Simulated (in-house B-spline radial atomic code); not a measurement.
# Tl⁴⁹⁺: ionisation energy by several methods

How far do functionals differ on the ionisation energy of Tl⁴⁹⁺? Each run solves Tl⁴⁹⁺ and then the next ion ([Ar] 3d10 4s2 4p1).

Method: non-relativistic, several functionals, spin-polarised, exact exchange averaged over the configuration; spherical all-electron atom at the radial basis limit. Code: in-house B-spline radial atomic code version 1.

## Step 1: The atom as given

- element: thallium (Z = 81)
- charge: +49
- electrons: 32
- configuration: [Ar] 3d10 4s2 4p2
- nucleus: point

Outer shells as boxes (Hund's rule):

[Ar] 3d10 4s2 4p2
```
[Ar] core
3d [↑↓][↑↓][↑↓][↑↓][↑↓]
4s [↑↓]
4p [↑ ][↑ ][  ]
```

Where spins are not typed, each open shell is filled with up spins first.

## Step 2: ωB97X

Settings of the run:

```ini
Z = 81
electrons = 32.0
configuration = [Ar] 3d10 4s2 4p2
hamiltonian = nr
method = wb97x
spin_polarised = True
exact_exchange = averaged over the configuration
```

On the command line:

```console
> python run_scf.py task.json out
```

task.json lists these runs, among others, and the program works through them in turn.

The program writes no log. Results of the run, from its result record (rounded, main fields):

```text
{
  "status": "converged",
  "scf [iteration, energy, orbital gradient]": [
    [1, -17096.236217, 9.6],
    [2, -17224.2106572, 1.7],
    [3, -17227.4986879, 0.707],
    [4, -17228.0787416, 0.294],
    [5, -17228.1965022, 0.0486],
    [6, -17228.2001397, 0.000253],
    [7, -17228.2001398, 1.11e-05],
    [8, -17228.2001398, 2.4e-07]
  ],
  "energy [hartree]": {"total": -17228.2001398, "kinetic": 17226.4451628, "nuclear": -37462.4709507, "coulomb": 3263.86424818, "exact_exchange": -44.3209940795, "xc": -211.717606047},
  "orbitals [hartree, bohr; first row names the columns]": [
    ["name", "occ", "eps", "<r>", "<r^2>", "<1/r>", "r_max", "density_at_nucleus", "spin_orbit_zeta"],
    ["1s up", 1.0, -2928.2239, 0.018686, 0.00046651, 80.453, 0.012402, 166950.0, "-"],
    ["1s down", 1.0, -2928.1311, 0.018685, 0.00046649, 80.454, 0.012402, 166950.0, "-"],
    ["2s up", 1.0, -570.58105, 0.078473, 0.007213, 18.998, 0.067291, 18587.0, "-"],
    ["2s down", 1.0, -570.52899, 0.078469, 0.0072121, 18.999, 0.067292, 18587.0, "-"],
    ["2p up", 3.0, -552.92258, 0.066292, 0.0053165, 19.024, 0.052179, "-", 39.748],
    ["2p down", 3.0, -552.83447, 0.066295, 0.0053169, 19.022, 0.052186, "-", 39.74],
    ["3s up", 1.0, -202.34617, 0.19378, 0.042677, 7.5464, 0.18169, 4373.9, "-"],
    ["3s down", 1.0, -202.26573, 0.1937, 0.042634, 7.5475, 0.18171, 4373.5, "-"],
    ["3p up", 3.0, -194.22961, 0.18411, 0.039066, 7.4959, 0.17062, "-", 9.1026],
    ["3p down", 3.0, -194.12544, 0.18407, 0.03904, 7.4958, 0.17067, "-", 9.0997],
    ["3d up", 5.0, -179.44375, 0.16011, 0.029728, 7.409, 0.13352, "-", 1.4817],
    ["3d down", 5.0, -179.36305, 0.16008, 0.029711, 7.4097, 0.13353, "-", 1.482],
    ["4s up", 1.0, -100.83713, 0.37534, 0.15794, 3.848, 0.3742, 1506.0, "-"],
    ["4s down", 1.0, -100.31603, 0.37558, 0.15817, 3.8451, 0.37426, 1503.4, "-"],
    ["4p up", 2.0, -97.213994, 0.3704, 0.15486, 3.802, 0.36862, "-", 3.1049]
  ],
  "sum_r [bohr^k]": {"-1": 462.4996, "1": 5.176694, "2": 1.28991},
  "density_at_nucleus [bohr^-3]": 382827.7,
  "spin_density_at_nucleus [bohr^-3]": -3.6908,
  "mass_velocity [hartree]": -3660.107,
  "darwin [hartree]": 2593.815,
  "radius_at_0.001 [bohr]": 0.9077,
  "radius_enclosing_fraction [bohr]": {"0.5": 0.1398, "0.9": 0.3283, "0.99": 0.5423},
  "slater [hartree]": {
    "F0(4s up,4s up)": 2.3844,
    "F0(4s up,4s down)": 2.3837,
    "F0(4s up,4p up)": 2.3999,
    "G1(4s up,4p up)": 1.6096,
    "F0(4s down,4s down)": 2.383,
    "F0(4s down,4p up)": 2.3992,
    "F0(4p up,4p up)": 2.4176,
    "F2(4p up,4p up)": 1.2611
  },
  "ionisation_energy [hartree]": 97.9913613
}
```

Wall time 0.68 s (1 thread, shared host).

The run also solves the next ion with the same method; the record keeps the difference, ionisation_energy. radius_at_0.001 is where the density falls to 0.001 electrons per bohr³.

Radial density 4πr²n(r) and radial functions P(r) = rR(r):

| r (bohr) | 4πr²n | 4s down | 4p up |
| --- | --- | --- | --- |
| 0.00128 | 6.406 | 0.1583 | 0.0052 |
| 0.00184 | 12.09 | 0.2172 | 0.0105 |
| 0.00265 | 21.99 | 0.2918 | 0.0211 |
| 0.00382 | 37.83 | 0.3795 | 0.0417 |
| 0.00550 | 59.84 | 0.4683 | 0.0807 |
| 0.00792 | 84.36 | 0.5316 | 0.1514 |
| 0.0114 | 101.8 | 0.5197 | 0.2711 |
| 0.0164 | 102.6 | 0.3636 | 0.4527 |
| 0.0237 | 95.02 | 0.0029 | 0.6834 |
| 0.0341 | 108.0 | -0.5010 | 0.8617 |
| 0.0492 | 139.5 | -0.8647 | 0.7726 |
| 0.0708 | 133.5 | -0.5937 | 0.1749 |
| 0.102 | 111.2 | 0.4530 | -0.8013 |
| 0.147 | 125.9 | 1.2575 | -1.2210 |
| 0.212 | 79.38 | 0.3062 | -0.0755 |
| 0.305 | 26.50 | -1.6024 | 1.6672 |
| 0.440 | 12.92 | -1.7770 | 1.7351 |
| 0.633 | 1.293 | -0.5728 | 0.5652 |
| 0.912 | 0.009509 | -0.0478 | 0.0500 |
| 1.31 | 1.439e-06 | -0.0005 | 0.0007 |

On the record's full grid the radial density has clear maxima near r = 0.014, 0.059, 0.15 bohr.

X-ray form factor of the spherical density:

| sinθ/λ (1/Å) | f (electrons) |
| --- | --- |
| 0 | 32.000 |
| 0.1 | 31.905 |
| 0.2 | 31.624 |
| 0.3 | 31.166 |
| 0.4 | 30.547 |
| 0.6 | 28.907 |
| 0.8 | 26.892 |
| 1 | 24.699 |
| 1.4 | 20.386 |
| 1.8 | 16.670 |
| 2.5 | 11.701 |
| 4 | 5.979 |
| 6 | 3.858 |

## Step 3: HSE06

Settings: those of step 2 with these lines changed.

```diff
@@ -4,3 +4,3 @@
 hamiltonian = nr
-method = wb97x
+method = hse06
 spin_polarised = True
```

From the record:

```text
{
  "status": "converged",
  "scf [iteration, energy, orbital gradient]": [
    [1, -17095.0793134, 9.59],
    [2, -17222.9742323, 1.63],
    [3, -17226.17517, 0.678],
    [4, -17226.742345, 0.282],
    [5, -17226.8581408, 0.0471],
    [6, -17226.8616431, 0.00023],
    [7, -17226.8616431, 2.36e-06],
    [8, -17226.8616431, 1.5e-08]
  ],
  "energy [hartree]": {"total": -17226.8616431, "kinetic": 17225.1011095, "nuclear": -37460.7639812, "coulomb": 3263.52561203, "exact_exchange": -62.7758514698, "xc": -191.948531999},
  "orbitals [hartree, bohr; first row names the columns]": [
    ["name", "occ", "eps", "<r>"],
    ["1s up", 1.0, -2930.0103, 0.018686],
    ["1s down", 1.0, -2929.9086, 0.018685],
    ["2s up", 1.0, -571.23659, 0.078468],
    ["2s down", 1.0, -571.18174, 0.078463],
    ["2p up", 3.0, -553.4784, 0.066295],
    ["2p down", 3.0, -553.38346, 0.066299],
    ["3s up", 1.0, -202.59895, 0.19371],
    ["3s down", 1.0, -202.49321, 0.19363],
    ["3p up", 3.0, -194.42465, 0.18408],
    ["3p down", 3.0, -194.29047, 0.18405],
    ["3d up", 5.0, -179.54598, 0.16013],
    ["3d down", 5.0, -179.45253, 0.16009],
    ["4s up", 1.0, -100.77849, 0.37575],
    ["4s down", 1.0, -100.21497, 0.376],
    ["4p up", 2.0, -97.125917, 0.37087]
  ],
  "sum_r [bohr^k]": {"-1": 462.4786, "1": 5.178418, "2": 1.291493},
  "ionisation_energy [hartree]": 97.9578171
}
```

It took 0.92 s on 1 thread, shared host.

## Step 4: B97-1

Settings: those of step 3 with these lines changed.

```diff
@@ -4,3 +4,3 @@
 hamiltonian = nr
-method = hse06
+method = b97_1
 spin_polarised = True
```

From the record:

```text
{
  "status": "converged",
  "scf [iteration, energy, orbital gradient]": [
    [1, -17095.1773374, 9.61],
    [2, -17223.1140976, 1.73],
    [3, -17226.4279964, 0.716],
    [4, -17227.0122603, 0.298],
    [5, -17227.1307419, 0.0494],
    [6, -17227.1344165, 0.000231],
    [7, -17227.1344165, 3.65e-06],
    [8, -17227.1344165, 2.41e-08]
  ],
  "energy [hartree]": {"total": -17227.1344165, "kinetic": 17224.8167745, "nuclear": -37460.616086, "coulomb": 3263.69801393, "exact_exchange": -53.1358907706, "xc": -201.897228156},
  "orbitals [hartree, bohr; first row names the columns]": [
    ["name", "occ", "eps", "<r>"],
    ["1s up", 1.0, -2929.0194, 0.018687],
    ["1s down", 1.0, -2928.9212, 0.018686],
    ["2s up", 1.0, -570.90928, 0.078475],
    ["2s down", 1.0, -570.852, 0.078471],
    ["2p up", 3.0, -553.20757, 0.066296],
    ["2p down", 3.0, -553.11265, 0.0663],
    ["3s up", 1.0, -202.42016, 0.19376],
    ["3s down", 1.0, -202.33386, 0.19367],
    ["3p up", 3.0, -194.27973, 0.1841],
    ["3p down", 3.0, -194.16707, 0.18405],
    ["3d up", 5.0, -179.46052, 0.16011],
    ["3d down", 5.0, -179.37838, 0.16007],
    ["4s up", 1.0, -100.75241, 0.37565],
    ["4s down", 1.0, -100.15446, 0.37618],
    ["4p up", 2.0, -97.118525, 0.37072]
  ],
  "sum_r [bohr^k]": {"-1": 462.4767, "1": 5.178114, "2": 1.291303},
  "ionisation_energy [hartree]": 97.9745072
}
```

It took 0.36 s on 1 thread, shared host.

## Step 5: The ladder

| method | rung | total energy (hartree) | ΔSCF (eV) | −ε highest (eV) | ΔSCF less tabulated (eV) |
| --- | --- | --- | --- | --- | --- |
| B97-1 | global hybrid | -17227.1344 | 2666.02 | 2642.73 (4p up) | -187.98 |
| ωB97X | range-separated hybrid | -17228.2001 | 2666.48 | 2645.33 (4p up) | -187.52 |
| HSE06 | range-separated hybrid | -17226.8616 | 2665.57 | 2642.93 (4p up) | -188.43 |

Tables give 2854 ± 4 eV (tabulated theoretical; NIST Atomic Spectra Database) for the ionisation energy. ωB97X misses by -187.52 eV, the least, and HSE06 by -188.43 eV (6.6 %), the most. All methods miss on the same side by much the same amount, which points to something that they share. These runs lack relativity altogether, which can outweigh the gaps between the methods, so the nearest may be so by luck. These runs leave out relativity, which matters at this nuclear charge. Open shells are averaged (over orientations, and over spins where the run is restricted), while tables refer to the lowest levels.

What each method cost (CPU seconds, one thread, shared host; runs marked * also made radial tables):

| method | CPU time | miss (eV) |
| --- | --- | --- |
| B97-1 | 0.36 s | -187.98 |
| ωB97X* | 0.68 s | -187.52 |
| HSE06* | 0.92 s | -188.43 |
